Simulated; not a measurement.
# MoRu3: relaxation and properties, part 3 of 3

Aim: for MoRu3, find the equilibrium cell and see whether it has a gap, which orbitals make up the states near it and how charge is shared.

DFT r2SCAN, scalar-relativistic, plane waves, PAW. The steps go on from the part before.

### Step 4. The same system, input altered

Contents of input.yaml:

```yaml
crystal:
  lattice:
    - [5.4633817722, 0.0, 0.0]
    - [-2.7316908861, 4.7314274053, 0.0]
    - [0.0, 0.0, 4.3244268522]
  atoms:
    - { symbol: Mo, position: [0.6666666667, 0.3333333333, 0.25] }
    - { symbol: Mo, position: [0.3333333333, 0.6666666667, 0.75] }
    - { symbol: Ru, position: [0.8333953471, 0.1666046529, 0.75] }
    - { symbol: Ru, position: [0.3332093059, 0.1666046529, 0.75] }
    - { symbol: Ru, position: [0.8333953471, 0.6667906941, 0.75] }
    - { symbol: Ru, position: [0.1666046529, 0.8333953471, 0.25] }
    - { symbol: Ru, position: [0.6667906941, 0.8333953471, 0.25] }
    - { symbol: Ru, position: [0.1666046529, 0.3332093059, 0.25] }
basis:
  ecutwfc: 500
kpoints:
  mp_grid: { grid: [6, 6, 8], kspacing: 0.3 }
hamiltonian:
  xc: r2scan
scf:
  occupations: { method: gaussian, width: 0.1 }
  max_iter: 100
output:
  forces: true
  eigenvalues: true
  stress: true
```

Command:

```sh
> dft run input.yaml --threads 2 --pin off --max-ram 5120MiB --backend cpu --events-out ev --progress --plain --runs-dir out
```

Output:

```text
Error: invalid value for `kpoints.mp_grid.kspacing`: mutually exclusive with `grid` — set one or the other
```

Run time: 0.11 s. Hardware: 2 threads of Arm Neoverse V2, shared host; peak memory 0.089 GiB.

### Step 5. Why it ended so

The program refused the input before any cycle. The line that matters: «invalid value for `kpoints.mp_grid.kspacing`: mutually exclusive with `grid` — set one or the other»

Look at the input: kpoints.mp_grid.kspacing is 0.3. The k-point mesh is ill-defined.

Remedy: delete kpoints.mp_grid.kspacing.

### Step 6. Electronic structure at the relaxed geometry

Contents of input.yaml:

```yaml
crystal:
  lattice:
    - [5.4633817722, 0.0, 0.0]
    - [-2.7316908861, 4.7314274053, 0.0]
    - [0.0, 0.0, 4.3244268522]
  atoms:
    - { symbol: Mo, position: [0.6666666667, 0.3333333333, 0.25] }
    - { symbol: Mo, position: [0.3333333333, 0.6666666667, 0.75] }
    - { symbol: Ru, position: [0.8333953471, 0.1666046529, 0.75] }
    - { symbol: Ru, position: [0.3332093059, 0.1666046529, 0.75] }
    - { symbol: Ru, position: [0.8333953471, 0.6667906941, 0.75] }
    - { symbol: Ru, position: [0.1666046529, 0.8333953471, 0.25] }
    - { symbol: Ru, position: [0.6667906941, 0.8333953471, 0.25] }
    - { symbol: Ru, position: [0.1666046529, 0.3332093059, 0.25] }
basis:
  ecutwfc: 500
kpoints:
  mp_grid: { grid: [6, 6, 8] }
  band_path:
    path:
      - [[0.0, 0.0, 0.0], [0.5, 0.0, 0.0], [0.33333333, 0.33333333, 0.0], [0.0, 0.0, 0.0], [0.0, 0.0, 0.5], [0.5, 0.0, 0.5], [0.33333333, 0.33333333, 0.5], [0.0, 0.0, 0.5]]
      - [[0.5, 0.0, 0.5], [0.5, 0.0, 0.0]]
      - [[0.33333333, 0.33333333, 0.5], [0.33333333, 0.33333333, 0.0]]
    npoints: 14
hamiltonian:
  xc: r2scan
scf:
  occupations: { method: gaussian, width: 0.1 }
  n_extra_bands: 20
output:
  forces: true
  stress: true
  eigenvalues: true
  populations: true
  dos: { projected: true, de: 0.02, nscf_kmesh: { grid: [9, 9, 12] } }
  bader: true
```

Command:

```sh
> dft run input.yaml --threads 2 --pin off --max-ram 5120MiB --backend cpu --events-out ev --progress --plain --runs-dir out
```

Output:

```text
Warning: RAYON_NUM_THREADS=2 ignored (pool sized by the plan → 2); use --threads N
scf.n_extra_bands = 20 over 62 filled bands (N_el = 124.0): the run solves 82 bands
[... 10 set-up lines as earlier in the session ...]
Crystal: 8 atoms, lattice volume = 111.785 Å³
Basis set: ecut = 500 eV, 2847 PW (Γ), exchange–correlation on 160×160×128 points (64 copies of the dense FFT grid, shifted against one another)
Bands: 82, of which v1, the nominal top of the filled ones, is band 62 counted from 1 (61 counted from 0)
[... 2 set-up lines as earlier in the session ...]
k-points: 35 of 288
[... 10 set-up lines as earlier in the session ...]
SCF iter   1: F=—  HF=-45279.768910 eV  |F-HF|=—  |Δ(HF+E_count)|=         —  Δρ=1.20e-2  dr2=9.50e-2  dr2_τ=8.55e-2  ethr=1.77e-3  ⟨swp⟩=5.0  Hψ=9837  notcnv=0  defer=53
preconditioner: auto → Kerker (q_TF=auto, 2.776 Å⁻¹)  [metal: Δε(μ)=0.008 eV  Ē_g=7.091 eV  σ=0.100 eV  W_gap=0.04  n_scr=44 (ndim 8)  ℏωp=27.2 eV  f_vac=0.000  D(μ)=7.47/eV (n_scr^D=70)]
SCF iter   2: F=—  HF=-45279.844034 eV  |F-HF|=—  |Δ(HF+E_count)|=   7.51e-2  Δρ=6.94e-3  dr2=2.24e-2  dr2_τ=5.69e-3  ethr=7.66e-5  ⟨swp⟩=2.0  Hψ=4960  notcnv=0  defer=100
SCF iter   3: F=—  HF=-45279.850489 eV  |F-HF|=—  |Δ(HF+E_count)|=   6.46e-3  Δρ=3.71e-3  dr2=8.40e-3  dr2_τ=9.32e-4  ethr=1.81e-5  ⟨swp⟩=2.0  Hψ=3906  notcnv=0  defer=100
SCF iter   4: F=—  HF=-45279.853750 eV  |F-HF|=—  |Δ(HF+E_count)|=   3.26e-3  Δρ=6.58e-4  dr2=3.46e-4  dr2_τ=3.48e-5  ethr=6.77e-6  ⟨swp⟩=2.0  Hψ=3496  notcnv=0  defer=100
SCF iter   5: F=—  HF=-45279.853922 eV  |F-HF|=—  |Δ(HF+E_count)|=   1.72e-4  Δρ=1.38e-4  dr2=2.15e-5  dr2_τ=1.63e-6  ethr=2.79e-7  ⟨swp⟩=2.0  Hψ=4462  notcnv=0  defer=100
SCF iter   6: F=—  HF=-45279.853940 eV  |F-HF|=—  |Δ(HF+E_count)|=   1.82e-5  Δρ=4.42e-5  dr2=2.72e-6  dr2_τ=1.29e-7  ethr=1.74e-8  ⟨swp⟩=2.0  Hψ=3537  notcnv=0  defer=100
SCF iter   7: F=—  HF=-45279.853942 eV  |F-HF|=—  |Δ(HF+E_count)|=   1.66e-6  Δρ=1.09e-5  dr2=1.35e-7  dr2_τ=1.89e-8  ethr=2.19e-9  ⟨swp⟩=2.0  Hψ=3633  notcnv=0  defer=100
SCF iter   8: F=-45279.853942 eV  HF=-45279.853942 eV  |F-HF|=6.00e-9  |Δ(HF+E_count)|=   1.02e-7  Δρ=3.66e-6  dr2=1.82e-8  dr2_τ=8.76e-10  ethr=8.06e-11  ⟨swp⟩=9.6  Hψ=11853  notcnv=0
SCF 1 converged in 8 iterations: F = -45279.853942 eV  dr2 = 1.82e-8
NSCF: frozen V_eff on 129 k-points
NSCF: frozen V_eff on 84 k-points
SCF converged after 8 iterations
Free energy (F): -45279.853942 eV
Harris-Foulkes:  -45279.853942 eV  (|F-HF|=6.00e-9)
Internal energy: -45279.815906 eV  (E = F + TS)
E sigma→0 (E₀):  -45279.834924 eV
Entropy (-TS):   -0.038036 eV (-4.755 meV/atom)
Fermi energy:    22.647155 eV
--- Per-component energies (eV) ---
  E_band       = -535.285756
  E_kinetic    = 3969.360492
  E_local      = -9185.186333  (includes V_loc(G=0)·N_el)
  E_nonlocal   = 2341.904868
  E_hartree    = 2984.156637
  E_xc         = -1463.933898
  E_vxc        = -2116.715813  (∫ρ·V_xc dr)
  E_paw        = -27308.130558  (= ΣΔE_a)
  E_vpaw       = -1660.091521  (= ΣTr[D̂ρ^β])
  E_aug_tail   = 0.000583  (compensation charges beyond the density's cutoff)
  E_vtau       = 147.125662  (kinetic-family band-sum trace: ∫τ·v_τ [+ j·A + Jᵃ·Aᵃ] dr)
  E_ewald      = -16615.679555
  E_core_change = -2.308141  (= ΣΔE_core)
  E_smearing   = -0.038036  (= −TS)
  E_closure    = -0.000000  (closes the sum)
  Σ components = -45279.853942   (vs F -45279.853942, Δ=0.00e0)
--- Forces (eV/Å), atoms counted from 1 ---
  atom   1  Mo    -0.00000000     0.00000000     0.00000000
  atom   2  Mo     0.00000000    -0.00000000     0.00000000
  atom   3  Ru     0.00076042    -0.00043903    -0.00000000
  atom   4  Ru    -0.00076042    -0.00043903    -0.00000000
  atom   5  Ru     0.00000000     0.00087805    -0.00000000
  atom   6  Ru    -0.00076042     0.00043903     0.00000000
  atom   7  Ru     0.00076042     0.00043903     0.00000000
  atom   8  Ru    -0.00000000    -0.00087805     0.00000000
  max |Σ_I F_I| component: 1.18e-17 eV/Å
--- Stress (GPa, compression-positive) ---
        0.003508      -0.000000       0.000000
       -0.000000       0.003508       0.000000
        0.000000       0.000000      -0.013190
  P = ⅓ Tr σ = -0.0021 GPa (-0.021 kbar)
--- Band table (eV; the first three rows and the last of 35) ---
  k-point 0: bands = ["-52.1938", "-52.0803", "-52.0803", "-52.0580", "-52.0146", "-52.0146", "-40.1601", "-40.1588", "-21.7800", "-21.7758", "-21.5932", "-21.5223", "-21.5223", "-21.4816", "-21.4816", "-21.4516", "-21.4516", "-21.2666", "-21.1156", "-21.1156", "-21.0239", "-21.0239", "-21.0098", "-21.0097", "-21.0097", "-20.9875", "-13.5117", "-13.5117", "-13.5024", "-13.5024", "-13.4864", "-13.4745", "14.7985", "16.6930", "16.7311", "16.7311", "16.7691", "17.4301", "17.4301", "17.4443", "17.5386", "17.5386", "17.6228", "19.8855", "20.1381", "20.1381", "20.5456", "20.5456", "20.6384", "20.9399", "21.1706", "21.1706", "21.2958", "21.2958", "21.3418", "21.3418", "21.5000", "21.5000", "21.6648", "21.8438", "21.8438", "22.2725", "24.3905", "24.3956", "24.8034", "24.8749", "24.9042", "24.9042", "25.3844", "25.3844", "25.7360", "25.7360", "26.0157", "26.0157", "27.6238", "27.6238", "28.2450", "29.5949", "29.5949", "30.0881", "33.9875", "34.4029"]
  k-point 1: bands = ["-52.1886", "-52.0778", "-52.0778", "-52.0632", "-52.0171", "-52.0171", "-40.1602", "-40.1590", "-21.7806", "-21.7622", "-21.5973", "-21.5973", "-21.5847", "-21.4800", "-21.4800", "-21.3886", "-21.3886", "-21.2562", "-21.1099", "-21.1099", "-21.0304", "-21.0245", "-21.0245", "-21.0039", "-21.0039", "-20.9983", "-13.5104", "-13.5104", "-13.5014", "-13.5014", "-13.4867", "-13.4771", "14.9822", "16.7504", "16.8143", "16.8143", "16.8509", "16.8970", "16.8970", "16.9846", "18.2070", "18.2225", "18.2225", "19.8178", "19.8178", "19.8950", "20.0189", "20.4595", "20.4595", "20.4803", "20.4803", "20.7028", "21.1608", "21.1608", "21.4431", "21.4431", "22.0802", "22.0802", "22.2448", "22.6205", "22.6205", "22.6654", "23.8491", "24.3251", "24.6591", "24.7912", "24.9157", "24.9157", "25.3421", "25.3421", "25.7169", "25.7169", "25.7419", "25.7419", "27.3157", "27.3157", "27.9166", "29.4191", "29.4191", "29.8551", "34.3494", "34.3494"]
  k-point 2: bands = ["-52.1739", "-52.0779", "-52.0706", "-52.0706", "-52.0242", "-52.0242", "-40.1605", "-40.1596", "-21.7804", "-21.7438", "-21.6588", "-21.6588", "-21.5457", "-21.5457", "-21.5402", "-21.2764", "-21.2764", "-21.2264", "-21.1009", "-21.1009", "-21.0919", "-21.0291", "-21.0259", "-21.0259", "-20.9961", "-20.9961", "-13.5069", "-13.5069", "-13.4995", "-13.4995", "-13.4877", "-13.4831", "15.4975", "16.5786", "16.5786", "16.6764", "16.9074", "17.0222", "17.0222", "17.0553", "18.7216", "18.7981", "18.7981", "18.8365", "18.8365", "18.9087", "20.3422", "20.3422", "20.4119", "20.4628", "20.7706", "20.7706", "20.9628", "20.9628", "21.5429", "21.5429", "22.2253", "22.5594", "22.5594", "22.7573", "23.7312", "23.9185", "23.9185", "24.0217", "24.5431", "24.7562", "24.8046", "24.8046", "24.9515", "24.9515", "25.5381", "25.5381", "25.5979", "25.5979", "26.5373", "26.5373", "27.0284", "28.8884", "28.8884", "29.1749", "34.2277", "34.2277"]
  k-point 34: bands = ["-52.0868", "-52.0868", "-52.0867", "-52.0867", "-52.0475", "-52.0475", "-40.1618", "-40.1618", "-21.6068", "-21.6068", "-21.5971", "-21.5971", "-21.5501", "-21.5501", "-21.3481", "-21.3481", "-21.2914", "-21.2914", "-21.1628", "-21.1628", "-21.1623", "-21.1623", "-21.0493", "-21.0493", "-21.0340", "-21.0340", "-13.5303", "-13.5303", "-13.5265", "-13.5265", "-13.4868", "-13.4868", "17.8346", "17.8346", "17.8469", "17.8469", "17.9360", "17.9360", "18.2921", "18.2921", "18.8977", "18.8977", "19.3039", "19.3039", "19.4070", "19.4070", "19.5018", "19.5018", "19.9386", "19.9386", "19.9579", "19.9579", "20.1180", "20.1180", "20.3919", "20.3919", "21.6181", "21.6181", "21.8005", "21.8005", "21.9727", "21.9727", "22.2322", "22.2322", "24.0897", "24.0897", "24.6384", "24.6384", "25.0006", "25.0006", "25.1696", "25.1696", "25.2194", "25.2194", "25.9134", "25.9134", "26.1251", "26.1251", "32.0865", "32.0865", "34.4541", "34.4541"]
--- Löwdin populations: 8 sites ---
  site symbol       q [e]
     0     Mo     13.8824
     1     Mo     13.8824
     2     Ru     15.9326
     3     Ru     15.9326
     4     Ru     15.9326
     5     Ru     15.9326
     6     Ru     15.9326
     7     Ru     15.9326
  spilling = 0.005159 (of n_electrons = 124.000000)
--- Bader charges: 8 sites ---
  site symbol  charge [e]  shift [e]
     0     Mo      0.8360     0.0005
     1     Mo      0.8360     0.0005
     2     Ru     -0.2787     0.0002
     3     Ru     -0.2787     0.0002
     4     Ru     -0.2787     0.0002
     5     Ru     -0.2787     0.0002
     6     Ru     -0.2787     0.0002
     7     Ru     -0.2787     0.0002
  estimated error of the sums over rays = 6.5e-4 e
```

It took 98 s on 2 threads of Arm Neoverse V2, shared host; peak memory 1.1 GiB.

Per atom:

```tsv
atom	Löwdin electrons	Bader charge (e)	Bader volume (Å³)
Mo1	13.88	+0.84	12.6
Mo2	13.88	+0.84	12.6
Ru3	15.93	-0.28	14.4
Ru4	15.93	-0.28	14.4
Ru5	15.93	-0.28	14.4
Ru6	15.93	-0.28	14.4
Ru7	15.93	-0.28	14.4
Ru8	15.93	-0.28	14.4
```

The Löwdin counts miss 0.64 of the 124 electrons, which the atomic orbitals do not span, so they are no charges.

From bands.tsv, the levels nearest the Fermi level at the path's corners, in eV from the Fermi level:

```tsv
point	band 60	band 61	band 62	band 63	band 64	band 65	band 66	band 67
Γ	-0.80	-0.80	-0.38	1.74	1.75	2.16	2.23	2.26
M	-0.59	-0.58	-0.31	-0.18	0.25	0.62	0.67	1.10
K	-0.35	-0.35	-0.35	-0.33	0.40	0.40	1.42	1.61
Γ	-0.80	-0.80	-0.38	1.74	1.75	2.16	2.23	2.26
A	0.83	0.83	0.83	1.59	1.59	1.62	1.62	1.62
L	-1.17	-0.63	-0.63	-0.47	-0.47	1.08	1.08	1.72
H	-0.85	-0.67	-0.67	-0.41	-0.41	1.44	1.44	1.99
A	0.83	0.83	0.83	1.59	1.59	1.62	1.62	1.62
L	-1.17	-0.63	-0.63	-0.47	-0.47	1.08	1.08	1.72
M	-0.59	-0.58	-0.31	-0.18	0.25	0.62	0.67	1.10
H	-0.85	-0.67	-0.67	-0.41	-0.41	1.44	1.44	1.99
K	-0.35	-0.35	-0.35	-0.33	0.40	0.40	1.42	1.61
```

Counts of states by energy window (eV from the Fermi level), total and by projection:

| from | to | total | Mo 4d | Ru 5s | Ru 4d |
| --- | --- | --- | --- | --- | --- |
| -7 | -6 | 0.81 | 0.04 | 0.47 | 0.09 |
| -6 | -5 | 9.18 | 1.58 | 1.27 | 5.78 |
| -5 | -4 | 9.54 | 1.56 | 0.69 | 6.89 |
| -4 | -3 | 9.58 | 1.47 | 0.40 | 7.38 |
| -3 | -2 | 9.68 | 1.55 | 0.34 | 7.52 |
| -2 | -1 | 11.96 | 1.99 | 0.43 | 9.16 |
| -1 | 0 | 9.18 | 2.04 | 0.38 | 6.30 |
| 0 | 1 | 4.71 | 0.85 | 0.19 | 3.38 |
| 1 | 2 | 7.95 | 2.46 | 0.20 | 5.10 |
| 2 | 3 | 9.37 | 3.77 | 0.35 | 5.02 |
| 3 | 4 | 4.12 | 1.54 | 0.56 | 1.60 |
| 4 | 5 | 1.79 | 0.27 | 0.55 | 0.43 |
| 5 | 6 | 1.90 | 0.25 | 0.52 | 0.28 |

A further 64 or so states lie below the table's range.

### Step 7. Outcome

What follows sums up all 3 parts.

| quantity | value |
| --- | --- |
| relaxed cell | a = 5.463 Å, b = 5.463 Å, c = 4.324 Å, α = 90.00°, β = 90.00°, γ = 120.00° |
| space group (0.01 Å) | P6_3/mmc (No. 194) |
| volume | 13.97 Å³/atom |
| formation energy (elements from runs with the same settings, not shown) | -0.05 eV/atom |
| gap | none (metal) |
| states at the Fermi level | 8.02 per eV per cell |
| Bader charges | Mo +0.84, Ru -0.28 e |
| step 4, run with kspacing 0.3 (against step 3) | refused |

**Reading.** Relaxation left the volume within 0.5 % of the start. It comes out metallic. Of the projected weight within 0.25 eV of the Fermi level, the largest part is Ru 4d (75 %). Bader charges reach 0.8 e, so charge transfer in this metal is moderate.
